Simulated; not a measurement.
**GaAs: an energy map of one atom**

This session takes GaAs and sets out to map the energy of atom 2 (As) over a plane.

Method: DFT PBE, scalar-relativistic, plane waves, PAW.

### 1 The system as given

Symmetry: F-43m, No. 216, cubic system. The conventional cell has a = 5.654 Å, b = 5.654 Å, c = 5.654 Å, α = 90.00°, β = 90.00°, γ = 90.00°. Around Ga (site symmetry -43m) lie 4 As at 2.45 Å. As (site symmetry -43m) is surrounded by 4 Ga at 2.45 Å.

Coordinates:

```cif
data_structure
_symmetry_space_group_name_H-M 'F-43m'
_symmetry_Int_Tables_number 216
_cell_length_a 5.6537
_cell_length_b 5.6537
_cell_length_c 5.6537
_cell_angle_alpha 90.000
_cell_angle_beta 90.000
_cell_angle_gamma 90.000
_cell_volume 180.72
loop_
_atom_site_label
_atom_site_type_symbol
_atom_site_symmetry_multiplicity
_atom_site_Wyckoff_symbol
_atom_site_fract_x
_atom_site_fract_y
_atom_site_fract_z
_atom_site_occupancy
Ga1 Ga 4 a 0.00000 0.00000 0.00000 1
As1 As 4 c 0.25000 0.25000 0.25000 1
```

No relaxation comes first: the listed cell is the starting point.

### 2 The reference cell

The reference gives a free energy of -8639.8378 eV, pressure 3.29 GPa, largest force 0.000 eV/Å and gap on the mesh 0.52 eV. It was computed beforehand with the settings of the runs below.

### 3 The scan: an energy map of one atom

Atom 2 (As) is moved by p along (0.707, 0.707, 0.000) and q along (0.000, 0.000, 1.000) (Å), all else fixed; its images in the other cells move with it. Points alike by symmetry are run once.

### 4 p = -0.450, q = -0.450

The input, input.yaml:

```yaml
crystal:
  lattice:
    - [0.0, 2.82685, 2.82685]
    - [2.82685, 0.0, 2.82685]
    - [2.82685, 2.82685, 0.0]
  atoms:
    - { symbol: Ga, position: [0.0, 0.0, 0.0] }
    - { symbol: As, position: [0.6704061057, 0.6704061057, 0.7170311295] }
basis:
  ecutwfc: 420
kpoints:
  mp_grid: { grid: [10, 10, 10] }
hamiltonian:
  xc: pbe
scf:
  occupations: { method: gaussian, width: 0.05 }
output:
  forces: true
  stress: true
  eigenvalues: true
  write_density: true
  write_potential: true
  elf: true
  volumetric_format: npy
```

Command:

```bash
dft run input.yaml --threads 1 --pin off --max-ram 2560MiB --backend cpu --events-out ev --progress --plain --runs-dir out
```

What it wrote, shortened:

```text
Warning: RAYON_NUM_THREADS=1 ignored (pool sized by the plan → 1); use --threads N
[...]
Pseudopotentials: kind: paw
Pseudopotential: Ga, paw, valence charge 13, recommended cutoff 420 eV (normal), Ga.paw
Pseudopotential: As, paw, valence charge 15, recommended cutoff 420 eV (normal), As.paw
Functional definition: PBE
[...]
Crystal: 2 atoms, lattice volume = 45.179 Å³
Basis set: ecut = 420 eV, 893 PW (Γ), exchange–correlation on 54×54×54 points (8 copies of the dense FFT grid, shifted against one another)
Bands: 18, of which v1, the nominal top of the filled ones, is band 14 counted from 1 (13 counted from 0)
Symmetry: 2 space group operations
Space group: Cm (ITA 8), of the structure as read, at distance tolerance 3.6e-5 Å
k-points: 282 of 1000 (time reversal used)
[...]
SCF iter   1: F=—  HF=-8638.951846 eV  |F-HF|=—  |Δ(HF+E_count)|=         —  Δρ=2.19e-3  dr2=2.35e-3  ethr=1.77e-3  ⟨swp⟩=5.9  Hψ=26258  notcnv=0
[...]
SCF iter   8: F=-8638.951151 eV  HF=-8638.951151 eV  |F-HF|=1.52e-8  |Δ(HF+E_count)|=   2.73e-7  Δρ=4.49e-6  dr2=1.24e-8  ethr=3.57e-10  ⟨swp⟩=9.0  Hψ=34638  notcnv=0
[...]
SCF converged after 8 iterations
Free energy (F): -8638.951151 eV
[...]
E sigma→0 (E₀):  -8638.950954 eV
Entropy (-TS):   -0.000394 eV (-0.197 meV/atom)
Fermi energy:    8.741339 eV
[...]
--- Forces (eV/Å), atoms counted from 1 ---
  atom   1  Ga    -0.12132814    -0.12132814    -1.92548500
  atom   2  As     0.12133677     0.12133677     1.92548991
[...]
--- Stress (GPa, compression-positive) ---
        9.412038      -7.443674      -2.024822
       -7.443674       9.412038      -2.024822
       -2.024821      -2.024821       5.100375
  P = ⅓ Tr σ = 7.9748 GPa (79.748 kbar)
--- Band table (eV; the first three rows and the last of 282) ---
  k-point 0: bands = ["-27.0315", "-27.0310", "-26.9453", "-26.9329", "-26.9250", "-7.1055", "-7.0174", "-6.9796", "-6.9085", "-6.9030", "-4.5457", "6.9183", "7.6806", "8.4990", "8.8734", "12.0942", "12.8513", "12.9757"]
[...]
```

It took 24 s on 1 thread of Intel Xeon Platinum 8259CL at 2.50GHz (Skylake/Cascade Lake), shared host; peak memory 0.57 GiB.

Axes a, b and c in the maps are those of this run's conventional cell (a, b, c = 6.924, 3.998, 3.998 Å).

Density in a lattice plane of the grid's cell (edges 6.92 and 4.00 Å, at 0.000 of the third edge), which holds Ga and As.

Ten even steps from '0' (0.02 e/Å³) to '9' (52.25 e/Å³):
```
300000000000000000000013
000000000000000000000000
000000000000000000000000
000000000000000000000000
000000000000000000000000
000000000000000000000000
000000000000000011100000
000000000000000144100000
000000000000000352000000
000000000000001210000000
331000000000000000000000
940000000000000000000004
```
Columns run along the first of these edges and rows up along the second, over one cell in 24 and 12 even steps from the bottom left corner. Atoms in the plane (fractional): Ga at (0.00, 0.00), As at (0.67, 0.28).

ELF in the same plane.

Ten even steps from '0' (0.01) to '9' (0.76):
```
012220000235667764332200
222200000123344322333211
322000000001110013564433
320000000000000258998754
310000000000014789999986
210111000000158988889985
112222100001689853479973
223333210014898422489853
233333210037885222799742
211333200158874347997422
000232100267776689974221
611322000356777889642211
```
Columns run along the first of these edges and rows up along the second, over one cell in 24 and 12 even steps from the bottom left corner. Atoms in the plane (fractional): Ga at (0.00, 0.00), As at (0.67, 0.28).

Both are smooth fields of the valence electrons: close to the nuclei they are not physical.

Maxima of ELF outside the ion cores: 0.76 on the As–Ga line, 1.2 Å from As; 0.71 beside As, off the lines to its neighbours, 1.1 Å from As.

### 5 Point p = -0.450, q = 0.000

Changes to input.yaml since step 4:

```diff
@@ -7,3 +7,3 @@
     - { symbol: Ga, position: [0.0, 0.0, 0.0] }
-    - { symbol: As, position: [0.6704061057, 0.6704061057, 0.7170311295] }
+    - { symbol: As, position: [0.75, 0.75, 0.6374372352] }
 basis:
```

Command:

```bash
dft run input.yaml --threads 1 --pin off --max-ram 2560MiB --backend cpu --events-out ev --progress --plain --runs-dir out
```

What it wrote:

```text
Warning: RAYON_NUM_THREADS=1 ignored (pool sized by the plan → 1); use --threads N
Engine: dft, x86_64-unknown-linux-gnu
[... 4 set-up lines as earlier in the session ...]
  parameter kappa = 0.804
  parameter beta = 0.06672455060314922
  exchange = pbe_x(kappa = kappa, mu = beta*pi^2/3)
  correlation = pbe_c(beta = beta)
Crystal: 2 atoms, lattice volume = 45.179 Å³
Basis set: ecut = 420 eV, 893 PW (Γ), exchange–correlation on 54×54×54 points (8 copies of the dense FFT grid, shifted against one another)
Bands: 18, of which v1, the nominal top of the filled ones, is band 14 counted from 1 (13 counted from 0)
[... 2 set-up lines as earlier in the session ...]
k-points: 282 of 1000 (time reversal used)
Non-local potential: Ga, projectors of the file, l = 0: 2, l = 1: 2, l = 2: 3, l = 3: 1
Non-local potential: As, projectors of the file, l = 0: 2, l = 1: 2, l = 2: 3, l = 3: 1
PAW form: soft (Blöchl's): semilocal exchange-correlation on the pseudo side does not see the compensation charge
PAW one-centre angular grid: Ga, 590 points (default); XC on 64 Gauss nodes
PAW one-centre angular grid: As, 590 points (default); XC on 64 Gauss nodes
Initial density: superposition of atomic densities (neutral atoms: chi_scale 0, normalization atom), corrected by the library's trained network
Initial wavefunctions: pseudopotential atomic-orbital guess
Functional: x = pbe(κ = 0.804, μ = 0.2195149727645171), c = pbe(β = 0.06672455060314922)
SCF iter   1: F=—  HF=-8638.840978 eV  |F-HF|=—  |Δ(HF+E_count)|=         —  Δρ=1.58e-3  dr2=1.46e-3  ethr=1.77e-3  ⟨swp⟩=5.9  Hψ=25889  notcnv=0
preconditioner: auto → Kerker (q_TF=auto, 2.519 Å⁻¹)  [metal: Δε(μ)=0.025 eV  Ē_g=15.643 eV  σ=0.050 eV  W_gap=0.27  n_scr=14 (ndim 8)  ℏωp=23.4 eV  f_vac=0.067  D(μ)=0.21/eV (n_scr^D=0)]
SCF iter   2: F=—  HF=-8638.840896 eV  |F-HF|=—  |Δ(HF+E_count)|=   8.18e-5  Δρ=9.10e-4  dr2=5.75e-4  ethr=5.23e-6  ⟨swp⟩=2.2  Hψ=9935  notcnv=0
SCF iter   3: F=—  HF=-8638.840932 eV  |F-HF|=—  |Δ(HF+E_count)|=   3.60e-5  Δρ=3.03e-4  dr2=5.46e-5  ethr=2.05e-6  ⟨swp⟩=2.0  Hψ=9027  notcnv=0
SCF iter   4: F=—  HF=-8638.840848 eV  |F-HF|=—  |Δ(HF+E_count)|=   8.42e-5  Δρ=1.81e-4  dr2=2.64e-5  ethr=1.95e-7  ⟨swp⟩=2.0  Hψ=9026  notcnv=0
SCF iter   5: F=—  HF=-8638.840850 eV  |F-HF|=—  |Δ(HF+E_count)|=   1.46e-6  Δρ=7.98e-5  dr2=4.03e-6  ethr=9.42e-8  ⟨swp⟩=2.0  Hψ=9026  notcnv=0
SCF iter   6: F=—  HF=-8638.840850 eV  |F-HF|=—  |Δ(HF+E_count)|=   5.64e-7  Δρ=3.47e-5  dr2=5.44e-7  ethr=1.44e-8  ⟨swp⟩=2.0  Hψ=9027  notcnv=0
SCF iter   7: F=—  HF=-8638.840851 eV  |F-HF|=—  |Δ(HF+E_count)|=   2.76e-7  Δρ=2.01e-5  dr2=1.38e-7  ethr=1.94e-9  ⟨swp⟩=2.0  Hψ=7617  notcnv=0
SCF iter   8: F=-8638.840851 eV  HF=-8638.840851 eV  |F-HF|=1.12e-8  |Δ(HF+E_count)|=  4.55e-11  Δρ=6.43e-6  dr2=1.57e-8  ethr=3.57e-10  ⟨swp⟩=8.9  Hψ=36340  notcnv=0
SCF 1 converged in 8 iterations: F = -8638.840851 eV  dr2 = 1.57e-8
SCF converged after 8 iterations
Free energy (F): -8638.840851 eV
Harris-Foulkes:  -8638.840851 eV  (|F-HF|=1.12e-8)
Internal energy: -8638.840583 eV  (E = F + TS)
E sigma→0 (E₀):  -8638.840717 eV
Entropy (-TS):   -0.000267 eV (-0.134 meV/atom)
Fermi energy:    8.705687 eV
--- Per-component energies (eV) ---
  E_band       = -316.654092
  E_kinetic    = 220.601436
  E_local      = -3962.595132  (includes V_loc(G=0)·N_el)
  E_nonlocal   = -246.428861
  E_hartree    = 1993.621968
  E_xc         = -149.171118
  E_vxc        = -138.327636  (∫ρ·V_xc dr)
  E_paw        = -3822.932172  (= ΣΔE_a)
  E_vpaw       = -177.151056  (= ΣTr[D̂ρ^β])
  E_aug_tail   = -0.000108  (compensation charges beyond the density's cutoff)
  E_ewald      = -2671.936596
  E_smearing   = -0.000267  (= −TS)
  E_closure    = 0.000000  (closes the sum)
  Σ components = -8638.840851   (vs F -8638.840851, Δ=0.00e0)
--- Forces (eV/Å), atoms counted from 1 ---
  atom   1  Ga    -3.25929391    -3.25929391     2.93144513
  atom   2  As     3.25929896     3.25929896    -2.93143931
  max |Σ_I F_I| component: 5.82e-6 eV/Å
--- Stress (GPa, compression-positive) ---
        7.971281       6.992973     -10.970049
        6.992973       7.971281     -10.970049
      -10.970050     -10.970050      13.563564
  P = ⅓ Tr σ = 9.8354 GPa (98.354 kbar)
--- Band table (eV; the first three rows and the last of 282) ---
  k-point 0: bands = ["-27.0656", "-27.0358", "-26.9959", "-26.9584", "-26.9581", "-7.1892", "-6.9561", "-6.9307", "-6.8657", "-6.8574", "-4.5685", "6.7715", "8.3373", "8.6627", "8.8158", "11.5410", "11.9370", "13.1875"]
  k-point 1: bands = ["-27.0656", "-27.0358", "-26.9958", "-26.9584", "-26.9581", "-7.1851", "-6.9506", "-6.9276", "-6.8671", "-6.8583", "-4.4557", "5.6365", "8.0535", "8.6234", "9.6219", "12.0058", "12.0320", "13.0649"]
  k-point 2: bands = ["-27.0658", "-27.0356", "-26.9956", "-26.9584", "-26.9580", "-7.1764", "-6.9362", "-6.9193", "-6.8708", "-6.8607", "-4.1207", "3.9189", "7.5089", "8.2762", "10.3609", "12.2850", "13.0315", "13.5265"]
  k-point 281: bands = ["-27.0653", "-27.0360", "-26.9951", "-26.9580", "-26.9573", "-7.2042", "-6.9588", "-6.9320", "-6.8717", "-6.8430", "-3.2346", "2.7404", "6.1692", "7.6247", "8.4008", "11.3799", "13.4153", "15.3502"]
```

Wall time 25 s (1 thread of Intel Xeon Platinum 8259CL at 2.50GHz (Skylake/Cascade Lake), shared host); peak memory 0.57 GiB.

The maps below are laid out on this run's own conventional cell (a, b, c = 6.924, 3.998, 3.998 Å).

Density in a lattice plane of the grid's cell (edges 6.92 and 4.00 Å, at 0.000 of the third edge), which holds Ga and As.

Ten even steps from ' ' (0.02 e/Å³) to '@' (52.22 e/Å³):
```
--                                          ..--
                                                
                                                
                                                
                                                
                                      ....      
                                  ..==--..      
                                ..--++::        
                                ..::..          
                                                
----..                                          
@@==                                          ==
```
Columns run along the first of these edges and rows up along the second, over one cell in 24 and 12 even steps from the bottom left corner. Atoms in the plane (fractional): Ga at (0.00, 0.00), As at (0.75, 0.36).

ELF in the same plane.

Values, 6 rows by 12 columns:
```
0.21 0.26 0.10 0.01 0.02 0.05 0.09 0.12 0.11 0.27 0.33 0.18
0.55 0.19 0.03 0.02 0.02 0.02 0.01 0.03 0.33 0.67 0.70 0.65
0.52 0.14 0.13 0.11 0.06 0.02 0.03 0.40 0.64 0.44 0.40 0.67
0.34 0.25 0.28 0.24 0.08 0.03 0.25 0.65 0.39 0.23 0.56 0.74
0.17 0.13 0.25 0.21 0.04 0.08 0.51 0.64 0.54 0.64 0.75 0.33
0.50 0.14 0.23 0.07 0.02 0.12 0.39 0.52 0.56 0.52 0.29 0.14
```
Columns run along the first of these edges and rows up along the second, over one cell in 12 and 6 even steps from the bottom left corner. Atoms in the plane (fractional): Ga at (0.00, 0.00), As at (0.75, 0.36).

Both are smooth fields of the valence electrons: close to the nuclei they are not physical.

The highest ELF values outside the cores: 0.78 on the As–Ga line, 1.2 Å from As.

### 6 At p = -0.450, q = 0.450

Changes to input.yaml since step 5:

```diff
@@ -7,3 +7,3 @@
     - { symbol: Ga, position: [0.0, 0.0, 0.0] }
-    - { symbol: As, position: [0.75, 0.75, 0.6374372352] }
+    - { symbol: As, position: [0.8295938943, 0.8295938943, 0.557843341] }
 basis:
@@ -20,5 +20 @@
   eigenvalues: true
-  write_density: true
-  write_potential: true
-  elf: true
-  volumetric_format: npy
```

Command:

```bash
dft run input.yaml --threads 1 --pin off --max-ram 2560MiB --backend cpu --events-out ev --progress --plain --runs-dir out
```

What it wrote, shortened:

```text
[...]
SCF converged after 8 iterations
Free energy (F): -8636.090003 eV
[...]
E sigma→0 (E₀):  -8636.089703 eV
Entropy (-TS):   -0.000599 eV (-0.300 meV/atom)
Fermi energy:    8.413372 eV
[...]
--- Forces (eV/Å), atoms counted from 1 ---
  atom   1  Ga    -9.98915033    -9.98915033     9.13656096
  atom   2  As     9.98916644     9.98916644    -9.13658256
[...]
--- Stress (GPa, compression-positive) ---
       31.517489      33.630237     -29.823743
       33.630237      31.517489     -29.823743
      -29.823743     -29.823743      23.888118
  P = ⅓ Tr σ = 28.9744 GPa (289.744 kbar)
--- Band table (eV; the first three rows and the last of 282) ---
  k-point 0: bands = ["-27.4563", "-27.3181", "-27.3042", "-27.1590", "-27.1585", "-8.3078", "-7.6583", "-7.6380", "-7.3775", "-7.3767", "-4.6857", "6.2406", "8.5169", "8.5407", "8.6086", "11.3524", "11.7343", "14.2328"]
[...]
```

It took 19 s on 1 thread of Intel Xeon Platinum 8259CL at 2.50GHz (Skylake/Cascade Lake), shared host; peak memory 0.57 GiB.

### 7 At p = 0.000, q = -0.450

Changes to input.yaml since step 6:

```diff
@@ -7,3 +7,3 @@
     - { symbol: Ga, position: [0.0, 0.0, 0.0] }
-    - { symbol: As, position: [0.8295938943, 0.8295938943, 0.557843341] }
+    - { symbol: As, position: [0.6704061057, 0.6704061057, 0.8295938943] }
 basis:
```

Command:

```bash
dft run input.yaml --threads 1 --pin off --max-ram 2560MiB --backend cpu --events-out ev --progress --plain --runs-dir out
```

What it wrote, shortened:

```text
[...]
SCF converged after 8 iterations
Free energy (F): -8638.956805 eV
[...]
E sigma→0 (E₀):  -8638.956667 eV
Entropy (-TS):   -0.000277 eV (-0.138 meV/atom)
Fermi energy:    8.656777 eV
[...]
--- Forces (eV/Å), atoms counted from 1 ---
  atom   1  Ga    -0.00000000    -0.00000000    -3.56479826
  atom   2  As    -0.00000000    -0.00000000     3.56480239
[...]
--- Stress (GPa, compression-positive) ---
       11.399389     -13.448832       0.000000
      -13.448832      11.399389       0.000000
        0.000000       0.000000       3.803370
  P = ⅓ Tr σ = 8.8674 GPa (88.674 kbar)
--- Band table (eV; the first three rows and the last of 171) ---
  k-point 0: bands = ["-27.0460", "-27.0358", "-26.9910", "-26.9584", "-26.9546", "-7.1197", "-6.9980", "-6.8922", "-6.8601", "-6.8596", "-4.5587", "6.5792", "8.4630", "8.7459", "8.7939", "11.6146", "11.8543", "13.1744"]
[...]
```

Run time: 13 s. Hardware: 1 thread of Intel Xeon Platinum 8259CL at 2.50GHz (Skylake/Cascade Lake), shared host; peak memory 0.5 GiB.

### 8 p = -0.450, q = -0.225

Changes to input.yaml since step 7:

```diff
@@ -7,3 +7,3 @@
     - { symbol: Ga, position: [0.0, 0.0, 0.0] }
-    - { symbol: As, position: [0.6704061057, 0.6704061057, 0.8295938943] }
+    - { symbol: As, position: [0.7102030529, 0.7102030529, 0.6772341824] }
 basis:
```

Command:

```bash
dft run input.yaml --threads 1 --pin off --max-ram 2560MiB --backend cpu --events-out ev --progress --plain --runs-dir out
```

What it wrote, shortened:

```text
[...]
SCF converged after 6 iterations
Free energy (F): -8639.171778 eV
[...]
E sigma→0 (E₀):  -8639.171690 eV
Entropy (-TS):   -0.000175 eV (-0.087 meV/atom)
Fermi energy:    8.782559 eV
[...]
--- Forces (eV/Å), atoms counted from 1 ---
  atom   1  Ga    -1.42785511    -1.42785511     0.11537413
  atom   2  As     1.42786603     1.42786603    -0.11537274
[...]
--- Stress (GPa, compression-positive) ---
        6.151366      -0.848087      -5.204639
       -0.848087       6.151366      -5.204639
       -5.204639      -5.204639       8.561682
  P = ⅓ Tr σ = 6.9548 GPa (69.548 kbar)
--- Band table (eV; the first three rows and the last of 282) ---
  k-point 0: bands = ["-27.0172", "-27.0131", "-26.9430", "-26.9340", "-26.9272", "-6.9852", "-6.9052", "-6.9035", "-6.8147", "-6.8112", "-4.5491", "7.1628", "7.6760", "8.6295", "8.8670", "12.1159", "12.4082", "12.6398"]
[...]
```

It took 16 s on 1 thread of Intel Xeon Platinum 8259CL at 2.50GHz (Skylake/Cascade Lake), shared host; peak memory 0.58 GiB.

### 9 At p = -0.450, q = 0.225

Changes to input.yaml since step 8:

```diff
@@ -7,3 +7,3 @@
     - { symbol: Ga, position: [0.0, 0.0, 0.0] }
-    - { symbol: As, position: [0.7102030529, 0.7102030529, 0.6772341824] }
+    - { symbol: As, position: [0.7897969471, 0.7897969471, 0.5976402881] }
 basis:
```

Command:

```bash
dft run input.yaml --threads 1 --pin off --max-ram 2560MiB --backend cpu --events-out ev --progress --plain --runs-dir out
```

What it wrote, shortened:

```text
[...]
SCF converged after 7 iterations
Free energy (F): -8637.821112 eV
[...]
E sigma→0 (E₀):  -8637.820873 eV
Entropy (-TS):   -0.000479 eV (-0.240 meV/atom)
Fermi energy:    8.613942 eV
[...]
--- Forces (eV/Å), atoms counted from 1 ---
  atom   1  Ga    -5.97751611    -5.97751611     6.15593007
  atom   2  As     5.97753195     5.97753195    -6.15593877
[...]
--- Stress (GPa, compression-positive) ---
       16.073856      17.836718     -19.548842
       17.836718      16.073856     -19.548842
      -19.548843     -19.548843      19.380854
  P = ⅓ Tr σ = 17.1762 GPa (171.762 kbar)
--- Band table (eV; the first three rows and the last of 282) ---
  k-point 0: bands = ["-27.1997", "-27.1203", "-27.1091", "-27.0242", "-27.0238", "-7.6568", "-7.2161", "-7.2043", "-7.0662", "-7.0647", "-4.6166", "6.4938", "8.6150", "8.6731", "8.7167", "11.3628", "11.5702", "13.7198"]
[...]
```

Wall time 17 s (1 thread of Intel Xeon Platinum 8259CL at 2.50GHz (Skylake/Cascade Lake), shared host); peak memory 0.58 GiB.

### 10 At p = -0.225, q = -0.450

Changes to input.yaml since step 9:

```diff
@@ -7,3 +7,3 @@
     - { symbol: Ga, position: [0.0, 0.0, 0.0] }
-    - { symbol: As, position: [0.7897969471, 0.7897969471, 0.5976402881] }
+    - { symbol: As, position: [0.6704061057, 0.6704061057, 0.7733125119] }
 basis:
```

Command:

```bash
dft run input.yaml --threads 1 --pin off --max-ram 2560MiB --backend cpu --events-out ev --progress --plain --runs-dir out
```

What it wrote, shortened:

```text
Warning: RAYON_NUM_THREADS=1 ignored (pool sized by the plan → 1); use --threads N
[...]
[... 4 set-up lines as earlier in the session ...]
[...]
Crystal: 2 atoms, lattice volume = 45.179 Å³
Basis set: ecut = 420 eV, 893 PW (Γ), exchange–correlation on 54×54×54 points (8 copies of the dense FFT grid, shifted against one another)
Bands: 18, of which v1, the nominal top of the filled ones, is band 14 counted from 1 (13 counted from 0)
[... 2 set-up lines as earlier in the session ...]
k-points: 282 of 1000 (time reversal used)
[...]
SCF iter   1: F=—  HF=-8638.962419 eV  |F-HF|=—  |Δ(HF+E_count)|=         —  Δρ=1.77e-3  dr2=1.83e-3  ethr=1.77e-3  ⟨swp⟩=5.9  Hψ=26329  notcnv=0
[...]
SCF iter   8: F=-8638.962064 eV  HF=-8638.962064 eV  |F-HF|=4.13e-9  |Δ(HF+E_count)|=   3.17e-7  Δρ=4.69e-6  dr2=1.11e-8  ethr=3.57e-10  ⟨swp⟩=5.1  Hψ=23276  notcnv=0
[...]
SCF converged after 8 iterations
Free energy (F): -8638.962064 eV
[...]
E sigma→0 (E₀):  -8638.961780 eV
Entropy (-TS):   -0.000568 eV (-0.284 meV/atom)
Fermi energy:    8.680787 eV
[...]
--- Forces (eV/Å), atoms counted from 1 ---
  atom   1  Ga     0.01991404     0.01991404    -3.14618575
  atom   2  As    -0.01991120    -0.01991120     3.14618167
[...]
--- Stress (GPa, compression-positive) ---
       10.927209     -11.904717      -1.024546
      -11.904717      10.927209      -1.024546
       -1.024545      -1.024545       3.997288
  P = ⅓ Tr σ = 8.6172 GPa (86.172 kbar)
--- Band table (eV; the first three rows and the last of 282) ---
  k-point 0: bands = ["-27.0445", "-27.0392", "-26.9801", "-26.9538", "-26.9509", "-7.1099", "-6.9978", "-6.9104", "-6.8685", "-6.8655", "-4.5566", "6.6676", "8.2175", "8.6752", "8.8112", "11.7035", "12.2289", "13.0887"]
[...]
```

Wall time 18 s (1 thread of Intel Xeon Platinum 8259CL at 2.50GHz (Skylake/Cascade Lake), shared host); peak memory 0.58 GiB.

(Continued in part 2 of 2.)
